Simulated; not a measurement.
# CH3NO2Zn: a spread of methods and bases

How do the results and run time of CH3NO2Zn respond when the settings are drawn wide?

Method: the settings change from run to run; program: unnamed code, Gaussian basis.

### 1 The molecule

An earlier PBE0-D4 in a triple-zeta def2 set relaxation fixed the geometry.

8 atoms, charge 0, spin multiplicity 1.

Atoms are counted from 1 here; the program's logs count them from 0.

Bond lengths: O1–C2 1.343 Å, O1–H6 0.964 Å, C2–O3 1.347 Å, C2–N4 1.249 Å, O3–H7 0.961 Å, N4–Zn5 1.795 Å, Zn5–H8 1.519 Å. Angles: C2–O1–H6 105.2°, O1–C2–O3 106.7°, O1–C2–N4 124.2°, O3–C2–N4 129.2°, C2–O3–H7 106.6°, C2–N4–Zn5 146.4°, N4–Zn5–H8 174.9°.

As a file:

```xyz
8

O     0.4652    2.0103    0.3063
C     0.4458    0.6875    0.0755
O     1.7241    0.3112   -0.1222
N    -0.5922   -0.0070    0.0602
Zn   -1.2915   -1.6457   -0.1574
H    -0.4562    2.2560    0.4446
H     1.7100   -0.6356   -0.2875
H    -2.0052   -2.9768   -0.3195
```

### 2 LC-wPBE/pcseg-2

This run has atoms shaken by 0.08 Å.

Input file in.yaml:

```yaml
crystal:
  periodic: [false, false, false]
  atoms:
    - {symbol: O, position_ang: [0.576121, 2.079929, 0.366801]}
    - {symbol: C, position_ang: [0.401998, 0.792722, 0.202901]}
    - {symbol: O, position_ang: [1.782149, 0.219156, -0.056082]}
    - {symbol: N, position_ang: [-0.606907, 0.031404, 0.259627]}
    - {symbol: Zn, position_ang: [-1.351837, -1.834711, 0.012883]}
    - {symbol: H, position_ang: [-0.542657, 2.187221, 0.299349]}
    - {symbol: H, position_ang: [1.706532, -0.768026, -0.410347]}
    - {symbol: H, position_ang: [-2.079936, -2.923377, -0.225482]}
basis:
  gaussian: {orbitals: pcseg-2}
hamiltonian: {xc: {name: LC-wPBE}}
output: {forces: true}
```

On the command line:

```bash
$ dft run in.yaml --threads 4 --pin off --events-out ev --progress --plain --max-ram 10444MiB
```

What it wrote, shortened:

```text
Functional definition: LC-wPBE
  name "LC-wPBE"
  cite "Vydrov & Scuseria, J. Chem. Phys. 125, 234109 (2006) doi:10.1063/1.2409292"
  cite "Heyd & Scuseria, J. Chem. Phys. 120, 7274 (2004) doi:10.1063/1.1668634"
  cite "Ernzerhof & Perdew, J. Chem. Phys. 109, 3313 (1998) doi:10.1063/1.476928"
  cite "Perdew, Burke & Ernzerhof, Phys. Rev. Lett. 77, 3865 (1996) doi:10.1103/PhysRevLett.77.3865"
  parent pbe
[...]
1229 factors; their error is unknown
307 factors; integrals over basis functions are off by at most 4.3e-5 eV
[...]
mean field -55081.18888753 eV, -2024.1963562458 hartree, gradient 1.9e-5 eV, S^2 0.000000; 0 other end points of the search recorded, 0 dependent functions left out
[...]
reference -55081.18888753 eV, -2024.1963562461 hartree; 31, 31 occupied and 187, 187 virtual orbitals, 1229 factors
Total energy: -55081.18888753 eV, -2024.1963562461 hartree
Atom 0 at     0.576121     2.079929     0.366801 Å, force    -5.852280     0.395529    -0.484138 eV/Å
Atom 1 at     0.401998     0.792722     0.202901 Å, force     3.127022    -6.122561    -0.837162 eV/Å
Atom 2 at     1.782149     0.219156    -0.056082 Å, force    -2.363202    -1.474038    -0.693663 eV/Å
Atom 3 at    -0.606907     0.031404     0.259627 Å, force    -0.039511    -0.022903    -0.380588 eV/Å
Atom 4 at    -1.351837    -1.834711     0.012883 Å, force     3.147740     6.220517     0.943789 eV/Å
Atom 5 at    -0.542657     2.187221     0.299349 Å, force     4.251502     0.756754     0.645825 eV/Å
Atom 6 at     1.706532    -0.768026    -0.410347 Å, force    -0.248800     3.590164     1.427396 eV/Å
Atom 7 at    -2.079936    -2.923377    -0.225482 Å, force    -2.022471    -3.343462    -0.621458 eV/Å
Dipole moment:    -0.516044    -0.565290    -0.131798 e Å
```

Wall time 1.4 s (4 threads of AMD EPYC 9R45, shared host).

Largest force 7.035 eV/Å, dipole 3.73 D.

### 3 MP2/x2c-TZVPPall

This run has atoms shaken by 0.08 Å, finite nuclei, relativity set to scalar.

Input file in.yaml:

```yaml
crystal:
  periodic: [false, false, false]
  atoms:
    - {symbol: O, position_ang: [0.544221, 2.127554, 0.281475]}
    - {symbol: C, position_ang: [0.476961, 0.732837, 0.163694]}
    - {symbol: O, position_ang: [1.640240, 0.308249, -0.098928]}
    - {symbol: N, position_ang: [-0.599464, 0.066899, 0.063492]}
    - {symbol: Zn, position_ang: [-1.246346, -1.569512, -0.017165]}
    - {symbol: H, position_ang: [-0.631045, 2.243142, 0.509774]}
    - {symbol: H, position_ang: [1.731168, -0.719563, -0.357558]}
    - {symbol: H, position_ang: [-1.987824, -2.874573, -0.227125]}
basis:
  gaussian: {orbitals: x2c-TZVPPall, nuclear_model: gaussian}
hamiltonian: {xc: {name: HF}, pseudopotentials: {relativity: scalar}}
correlation: {method: mp2}
output: {forces: true}
```

The command is unchanged.

What it wrote, shortened:

```text
Functional definition: HF
  name "HF"
  cite "Fock, Z. Phys. 61, 126 (1930) doi:10.1007/BF01340294"
  parent pbe
[...]
1494 factors; integrals over basis functions are off by at most 1.1e-3 eV
[...]
mean field -55462.61800123 eV, -2038.2136176323 hartree, gradient 7.4e-6 eV, S^2 0.000000; 0 other end points of the search recorded, 0 dependent functions left out
9 core orbitals not correlated: weight in the atoms' cores, before any rotation towards them, 1.000 or more for the frozen orbitals, at most 0.000 for the correlated occupied ones
reference -55462.61800123 eV, -2038.2136176323 hartree; 22, 22 occupied and 199, 199 virtual orbitals, 1494 factors
second order -46.56683754 eV of doubles, -0.00000000 eV of singles
[...]
Total energy: -55509.18483877 eV, -2039.9249173479 hartree
Relativity: scalar
Atom 0 at     0.544221     2.127554     0.281475 Å, force    -5.653284    -1.243123     1.473352 eV/Å
Atom 1 at     0.476961     0.732837     0.163694 Å, force    -3.611819     0.893554    -1.203445 eV/Å
Atom 2 at     1.640240     0.308249    -0.098928 Å, force     5.478095    -3.927607    -1.194623 eV/Å
Atom 3 at    -0.599464     0.066899     0.063492 Å, force    -0.266653     0.972471     0.983703 eV/Å
Atom 4 at    -1.246346    -1.569512    -0.017165 Å, force    -0.512323    -0.685769    -0.310163 eV/Å
Atom 5 at    -0.631045     2.243142     0.509774 Å, force     5.244426    -0.309454    -1.068385 eV/Å
Atom 6 at     1.731168    -0.719563    -0.357558 Å, force    -1.055554     3.767919     1.106830 eV/Å
Atom 7 at    -1.987824    -2.874573    -0.227125 Å, force     0.377112     0.532009     0.212731 eV/Å
Dipole moment:    -0.024172    -0.376051     0.014407 e Å
```

It took 3.9 s on 4 threads of AMD EPYC 9R45, shared host; peak memory 0.72 GiB.

Largest force 6.846 eV/Å, dipole 1.81 D.

### 4 SPW92/ANO-RCC-VTZP

This run has unrestricted orbitals, a point charge of -1.00 e beside it.

Input file in.yaml:

```yaml
crystal:
  periodic: [false, false, false]
  atoms:
    - {symbol: O, position_ang: [0.465228, 2.010267, 0.306273]}
    - {symbol: C, position_ang: [0.445777, 0.687533, 0.075528]}
    - {symbol: O, position_ang: [1.724143, 0.311215, -0.122234]}
    - {symbol: N, position_ang: [-0.592233, -0.006985, 0.060240]}
    - {symbol: Zn, position_ang: [-1.291493, -1.645675, -0.157424]}
    - {symbol: H, position_ang: [-0.456206, 2.256042, 0.444604]}
    - {symbol: H, position_ang: [1.709986, -0.635622, -0.287472]}
    - {symbol: H, position_ang: [-2.005201, -2.976786, -0.319506]}
basis:
  gaussian: {orbitals: ANO-RCC-VTZP, point_charges: [{charge: -1.00, position_ang: [5.247, -0.356, 0.644]}]}
magnetization: {spin_polarized: true, initial_magnetization: 0}
hamiltonian: {xc: {name: SPW92}}
output: {forces: true}
```

Same command.

What it wrote, shortened:

```text
Functional definition: SPW92
  name "SPW92"
  cite "Dirac, Proc. Camb. Phil. Soc. 26, 376 (1930) doi:10.1017/S0305004100016108"
  cite "Slater, Phys. Rev. 81, 385 (1951) doi:10.1103/PhysRev.81.385"
  cite "Perdew & Wang, Phys. Rev. B 45, 13244 (1992) doi:10.1103/PhysRevB.45.13244"
[...]
1583 factors; their error is unknown
[...]
mean field -55414.78336827 eV, -2036.4557272945 hartree, gradient 3.1e-5 eV, S^2 0.000000; 0 other end points of the search recorded, 0 dependent functions left out
[...]
reference -55414.78343987 eV, -2036.4557299259 hartree; 31, 31 occupied and 190, 190 virtual orbitals, 1583 factors
Total energy: -55414.78343987 eV, -2036.4557299259 hartree
Relativity: scalar
Atom 0 at     0.465228     2.010267     0.306273 Å, force     0.369879    -0.114431    -0.080305 eV/Å
Atom 1 at     0.445777     0.687533     0.075528 Å, force     1.744694    -0.085116    -0.183820 eV/Å
Atom 2 at     1.724143     0.311215    -0.122234 Å, force    -1.008528     1.027815     0.169208 eV/Å
Atom 3 at    -0.592233    -0.006985     0.060240 Å, force    -1.389124    -1.132427    -0.080359 eV/Å
Atom 4 at    -1.291493    -1.645675    -0.157424 Å, force     0.414657     0.542808     0.077806 eV/Å
Atom 5 at    -0.456206     2.256042     0.444604 Å, force    -0.580131     0.097199     0.090254 eV/Å
Atom 6 at     1.709986    -0.635622    -0.287472 Å, force     0.341611    -0.671242    -0.015913 eV/Å
Atom 7 at    -2.005201    -2.976786    -0.319506 Å, force     0.164048     0.448913     0.054943 eV/Å
Dipole moment:     0.161888    -0.210861    -0.009987 e Å
```

Run time: 2.5 s. Hardware: 4 threads of AMD EPYC 9R45, shared host; peak memory 0.49 GiB.

Largest force 1.794 eV/Å, dipole 1.28 D, ⟨S²⟩ 0.000.

### 5 PBE0/ANO-RCC-VTZP

Options: multiplicity 3.

Changes to in.yaml since step 4:

```diff
@@ -12,5 +12,4 @@
 basis:
-  gaussian: {orbitals: ANO-RCC-VTZP, point_charges: [{charge: -1.00, position_ang: [5.247, -0.356, 0.644]}]}
-magnetization: {spin_polarized: true, initial_magnetization: 0}
-hamiltonian: {xc: {name: SPW92}}
-output: {forces: true}
+  gaussian: {orbitals: ANO-RCC-VTZP}
+magnetization: {spin_polarized: true, initial_magnetization: 2}
+hamiltonian: {xc: {name: PBE0}}
```

Launched as before.

What it wrote, shortened:

```text
Functional definition: PBE0
  name "PBE0"
  cite "Adamo & Barone, J. Chem. Phys. 110, 6158 (1999) doi:10.1063/1.478522"
  cite "Perdew, Burke & Ernzerhof, Phys. Rev. Lett. 77, 3865 (1996) doi:10.1103/PhysRevLett.77.3865"
  parent pbe
[...]
1687 factors; their error is unknown
[...]
mean field -55528.06769293 eV, -2040.6188494389 hartree, gradient 4.2e-6 eV, S^2 2.005202; 14 other end points of the search recorded, 0 dependent functions left out
reference -55528.06775047 eV, -2040.6188515535 hartree; 32, 30 occupied and 189, 191 virtual orbitals, 1687 factors
Total energy: -55528.06775047 eV, -2040.6188515535 hartree
Relativity: scalar
```

It took 56 s on 4 threads of AMD EPYC 9R45, shared host; peak memory 1.4 GiB.

⟨S²⟩ 2.005.

### 6 wB97M-V/def2-TZVPP

This run has atoms shaken by 0.08 Å.

Input file in.yaml:

```yaml
crystal:
  periodic: [false, false, false]
  atoms:
    - {symbol: O, position_ang: [0.443785, 2.111686, 0.331887]}
    - {symbol: C, position_ang: [0.459578, 0.816389, 0.161931]}
    - {symbol: O, position_ang: [1.674135, 0.488541, -0.143140]}
    - {symbol: N, position_ang: [-0.662056, 0.042348, 0.059320]}
    - {symbol: Zn, position_ang: [-1.280744, -1.571062, -0.205794]}
    - {symbol: H, position_ang: [-0.311758, 2.275888, 0.504091]}
    - {symbol: H, position_ang: [1.640310, -0.736452, -0.205387]}
    - {symbol: H, position_ang: [-1.961966, -3.021260, -0.336278]}
basis:
  gaussian: {orbitals: def2-TZVPP}
hamiltonian: {xc: {name: wB97M-V}}
```

Same command.

What it wrote, shortened:

```text
Functional definition: wB97M-V
  name "wB97M-V"
  cite "Mardirossian & Head-Gordon, J. Chem. Phys. 144, 214110 (2016) doi:10.1063/1.4952647"
  cite "Becke, J. Chem. Phys. 107, 8554 (1997) doi:10.1063/1.475007"
  cite "Vydrov & Van Voorhis, J. Chem. Phys. 133, 244103 (2010) doi:10.1063/1.3521275"
  # Of w^i u^j: cxij and so on, Table III.
[...]
  gx(w, u) = 1 - cx + cx01*u + cx10*w
  gss(w, u) = css00 + css04*u^4 + css10*w + css20*w^2 + css43*w^4*u^3
  gos(w, u) = cos00 + cos10*w + (cos20 + cos21*u)*w^2 + (cos60 + cos61*u)*w^6
[...]
      + integral(e_c_pw_mod_opposite_spin*gos(b97_w_opposite, b97_u_opposite)) + vv10(b, c)
1350 factors; their error is unknown
253 factors; integrals over basis functions are off by at most 1.8e-5 eV
[...]
mean field -55085.14564029 eV, -2024.3417642278 hartree, gradient 2.4e-5 eV, S^2 0.000000; 0 other end points of the search recorded, 0 dependent functions left out
reference -55085.14569251 eV, -2024.3417661469 hartree; 31, 31 occupied and 199, 199 virtual orbitals, 1350 factors
Total energy: -55085.14569251 eV, -2024.3417661469 hartree
```

It took 3.2 s on 4 threads of AMD EPYC 9R45, shared host; peak memory 0.6 GiB.

### 7 PBE0/aug-pcseg-2

This run has charge -1, multiplicity 2, D3(BJ) dispersion.

Input file in.yaml:

```yaml
crystal:
  periodic: [false, false, false]
  atoms:
    - {symbol: O, position_ang: [0.465228, 2.010267, 0.306273]}
    - {symbol: C, position_ang: [0.445777, 0.687533, 0.075528]}
    - {symbol: O, position_ang: [1.724143, 0.311215, -0.122234]}
    - {symbol: N, position_ang: [-0.592233, -0.006985, 0.060240]}
    - {symbol: Zn, position_ang: [-1.291493, -1.645675, -0.157424]}
    - {symbol: H, position_ang: [-0.456206, 2.256042, 0.444604]}
    - {symbol: H, position_ang: [1.709986, -0.635622, -0.287472]}
    - {symbol: H, position_ang: [-2.005201, -2.976786, -0.319506]}
basis:
  gaussian: {orbitals: aug-pcseg-2}
total_charge: -1
magnetization: {spin_polarized: true, initial_magnetization: 1}
hamiltonian: {xc: {name: PBE0}, dispersion: d3bj}
```

Same command.

What it wrote, shortened:

```text
Functional definition: PBE0
  name "PBE0"
  cite "Adamo & Barone, J. Chem. Phys. 110, 6158 (1999) doi:10.1063/1.478522"
  cite "Perdew, Burke & Ernzerhof, Phys. Rev. Lett. 77, 3865 (1996) doi:10.1103/PhysRevLett.77.3865"
  parent pbe
[...]
1553 factors; their error is unknown
[...]
a density is far from that of the atoms, so the factors are made again for it
2271 factors; integrals over basis functions are off by at most 1.2e-3 eV
mean field -55079.38225496 eV, -2024.1299637234 hartree, gradient 9.4e-6 eV, S^2 0.750391; 0 other end points of the search recorded, 0 dependent functions left out
reference -55079.38228817 eV, -2024.1299649441 hartree; 32, 31 occupied and 302, 303 virtual orbitals, 2271 factors
Total energy: -55079.50722084 eV, -2024.1345561351 hartree
```

It took 26 s on 4 threads of AMD EPYC 9R45, shared host; peak memory 2.2 GiB.

⟨S²⟩ 0.750.

### 8 PBE0-DH/6-31G

Options: atoms shaken by 0.08 Å, relativity set to scalar.

Input file in.yaml:

```yaml
crystal:
  periodic: [false, false, false]
  atoms:
    - {symbol: O, position_ang: [0.425490, 2.036702, 0.140531]}
    - {symbol: C, position_ang: [0.555176, 0.796451, 0.189429]}
    - {symbol: O, position_ang: [1.718192, 0.395872, 0.043942]}
    - {symbol: N, position_ang: [-0.540967, -0.064582, 0.120978]}
    - {symbol: Zn, position_ang: [-1.264020, -1.631622, 0.086853]}
    - {symbol: H, position_ang: [-0.467209, 2.210661, 0.492093]}
    - {symbol: H, position_ang: [1.642913, -0.669534, -0.220856]}
    - {symbol: H, position_ang: [-1.935332, -2.997448, -0.408077]}
basis:
  gaussian: {orbitals: 6-31G}
hamiltonian: {xc: {name: PBE0-DH}, pseudopotentials: {relativity: scalar}}
```

The command is unchanged.

What it wrote, shortened:

```text
Functional definition: PBE0-DH
  name "PBE0-DH"
  cite "Brémond & Adamo, J. Chem. Phys. 135, 024106 (2011) doi:10.1063/1.3604569"
  cite "Perdew, Burke & Ernzerhof, Phys. Rev. Lett. 77, 3865 (1996) doi:10.1103/PhysRevLett.77.3865"
[...]
796 factors; integrals over basis functions are off by at most 4.1e-4 eV
[...]
mean field -55419.02815288 eV, -2036.6117202519 hartree, gradient 5.0e-6 eV, S^2 0.000000; 0 other end points of the search recorded, 0 dependent functions left out
9 core orbitals not correlated: weight in the atoms' cores, before any rotation towards them, 1.000 or more for the frozen orbitals, at most 0.000 for the correlated occupied ones
reference -55419.02817309 eV, -2036.6117209946 hartree; 22, 22 occupied and 40, 40 virtual orbitals, 796 factors
second order -24.76190065 eV of doubles, -0.00000000 eV of singles
Total energy: -55422.12341067 eV, -2036.7254688776 hartree
Relativity: scalar
```

It took 0.7 s on 4 threads of AMD EPYC 9R45, shared host.

### 9 wB97/def2-TZVPP

This run has high accuracy.

Input file in.yaml:

```yaml
crystal:
  periodic: [false, false, false]
  atoms:
    - {symbol: O, position_ang: [0.465228, 2.010267, 0.306273]}
    - {symbol: C, position_ang: [0.445777, 0.687533, 0.075528]}
    - {symbol: O, position_ang: [1.724143, 0.311215, -0.122234]}
    - {symbol: N, position_ang: [-0.592233, -0.006985, 0.060240]}
    - {symbol: Zn, position_ang: [-1.291493, -1.645675, -0.157424]}
    - {symbol: H, position_ang: [-0.456206, 2.256042, 0.444604]}
    - {symbol: H, position_ang: [1.709986, -0.635622, -0.287472]}
    - {symbol: H, position_ang: [-2.005201, -2.976786, -0.319506]}
basis:
  gaussian: {orbitals: def2-TZVPP}
hamiltonian: {xc: {name: wB97}}
accuracy: high
output: {forces: true}
```

Same command.

What it wrote, shortened:

```text
Functional definition: wB97
  name "wB97"
  cite "Chai & Head-Gordon, J. Chem. Phys. 128, 084106 (2008) doi:10.1063/1.2834918"
  cite "Becke, J. Chem. Phys. 107, 8554 (1997) doi:10.1063/1.475007"
[...]
  # The coefficients of nought are those of the uniform gas.
[...]
      + integral(e_c_pw_opposite_spin*poly(b97_u_opposite, 1, cos1, cos2, cos3, cos4))
4004 factors; integrals over basis functions are off by at most 4.9e-8 eV
657 factors; integrals over basis functions are off by at most 2.2e-9 eV
[...]
mean field -55095.48187727 eV, -2024.7216139308 hartree, gradient 8.8e-8 eV, S^2 0.000000; 0 other end points of the search recorded, 0 dependent functions left out
[...]
reference -55095.48187617 eV, -2024.7216138905 hartree; 31, 31 occupied and 199, 199 virtual orbitals, 4004 factors
Total energy: -55095.48187617 eV, -2024.7216138905 hartree
Atom 0 at     0.465228     2.010267     0.306273 Å, force    -0.135909     0.255580     0.059415 eV/Å
Atom 1 at     0.445777     0.687533     0.075528 Å, force    -0.114683    -0.012753     0.010115 eV/Å
Atom 2 at     1.724143     0.311215    -0.122234 Å, force     0.186972    -0.232242    -0.060607 eV/Å
Atom 3 at    -0.592233    -0.006985     0.060240 Å, force    -0.101544    -0.205882    -0.026386 eV/Å
Atom 4 at    -1.291493    -1.645675    -0.157424 Å, force    -0.104167    -0.104363    -0.007783 eV/Å
Atom 5 at    -0.456206     2.256042     0.444604 Å, force     0.092811     0.024313    -0.005550 eV/Å
Atom 6 at     1.709986    -0.635622    -0.287472 Å, force     0.055806     0.077127     0.007989 eV/Å
Atom 7 at    -2.005201    -2.976786    -0.319506 Å, force     0.120714     0.198220     0.022808 eV/Å
Dipole moment:    -0.143787    -0.272720    -0.033226 e Å
```

Run time: 12 s. Hardware: 4 threads of AMD EPYC 9R45, shared host; peak memory 1.7 GiB.

Largest force 0.304 eV/Å, dipole 1.49 D.

### 10 RPBE/pcseg-2

This run has charge +1, multiplicity 2, restricted open-shell orbitals, a point charge of 0.50 e beside it, the search for lower states set to full.

Changes to in.yaml since step 9:

```diff
@@ -12,5 +12,7 @@
 basis:
-  gaussian: {orbitals: def2-TZVPP}
-hamiltonian: {xc: {name: wB97}}
-accuracy: high
+  gaussian: {orbitals: pcseg-2, point_charges: [{charge: 0.50, position_ang: [4.231, 0.142, -0.265]}]}
+total_charge: 1
+magnetization: {spin_polarized: false, initial_magnetization: 1}
+hamiltonian: {xc: {name: RPBE}}
+scf: {lower_state_search: full}
 output: {forces: true}
```

Launched as before.

What it wrote, shortened:

```text
Functional definition: RPBE
  name "RPBE"
  cite "Hammer, Hansen & Nørskov, Phys. Rev. B 59, 7413 (1999) doi:10.1103/PhysRevB.59.7413"
  cite "Perdew, Burke & Ernzerhof, Phys. Rev. Lett. 77, 3865 (1996) doi:10.1103/PhysRevLett.77.3865"
[...]
1229 factors; their error is unknown
[...]
mean field -55081.42124968 eV, -2024.2048953976 hartree, gradient 1.4e-5 eV, S^2 0.750000; 12 other end points of the search recorded, 0 dependent functions left out
[...]
reference -55081.42129019 eV, -2024.2048968861 hartree; 31, 30 occupied and 187, 188 virtual orbitals, 1229 factors
Total energy: -55081.42129019 eV, -2024.2048968861 hartree
Atom 0 at     0.465228     2.010267     0.306273 Å, force    -0.229302    -0.996858    -0.151635 eV/Å
Atom 1 at     0.445777     0.687533     0.075528 Å, force     2.643448     3.085966     0.271797 eV/Å
Atom 2 at     1.724143     0.311215    -0.122234 Å, force    -0.379524    -0.401977    -0.014664 eV/Å
Atom 3 at    -0.592233    -0.006985     0.060240 Å, force    -0.353388    -0.070991     0.026299 eV/Å
Atom 4 at    -1.291493    -1.645675    -0.157424 Å, force    -1.664812    -1.535038    -0.105243 eV/Å
Atom 5 at    -0.456206     2.256042     0.444604 Å, force    -0.730322     0.943190     0.239925 eV/Å
Atom 6 at     1.709986    -0.635622    -0.287472 Å, force     0.299862    -0.879348    -0.208914 eV/Å
Atom 7 at    -2.005201    -2.976786    -0.319506 Å, force     0.182066    -0.310637    -0.072261 eV/Å
Dipole moment:    -0.360076    -0.069790     0.019948 e Å
```

Wall time 11 s (4 threads of AMD EPYC 9R45, shared host); peak memory 0.62 GiB.

Largest force 4.072 eV/Å.

### 11 The runs in one table

```csv
level,charge,multiplicity,geometry,functions,energy (eV),time
LC-wPBE/pcseg-2,0,1,shaken,218,-55081.189,1.4 s
MP2/x2c-TZVPPall,0,1,shaken,230,-55509.185,3.9 s
SPW92/ANO-RCC-VTZP,0,1,"relaxed, point charge",221,-55414.783,2.5 s
PBE0/ANO-RCC-VTZP,0,3,relaxed,221,-55528.068,56 s
wB97M-V/def2-TZVPP,0,1,shaken,230,-55085.146,3.2 s
PBE0/aug-pcseg-2,-1,2,relaxed,334,-55079.507,26 s
PBE0-DH/6-31G,0,1,shaken,71,-55422.123,0.7 s
wB97/def2-TZVPP,0,1,relaxed,230,-55095.482,12 s
RPBE/pcseg-2,1,2,"relaxed, point charge",218,-55081.421,11 s
```

### 12 Results

| quantity | value |
| --- | --- |
| runs | 9 |
| quickest | PBE0-DH/6-31G, 0.7 s |
| slowest | PBE0/ANO-RCC-VTZP, 56 s |

In words: The runs differ in state or geometry as well as level, so their energies can't be set against each other. PBE0/ANO-RCC-VTZP took 79 times as long as PBE0-DH/6-31G. The jobs differ in tasks and options as well as level. At the PBE0-D4/def2-TZVP geometry and in the same state, the sound runs without point charges leave forces up to 0.30 eV/Å (wB97/def2-TZVPP), against 7.0 eV/Å where the atoms were moved.
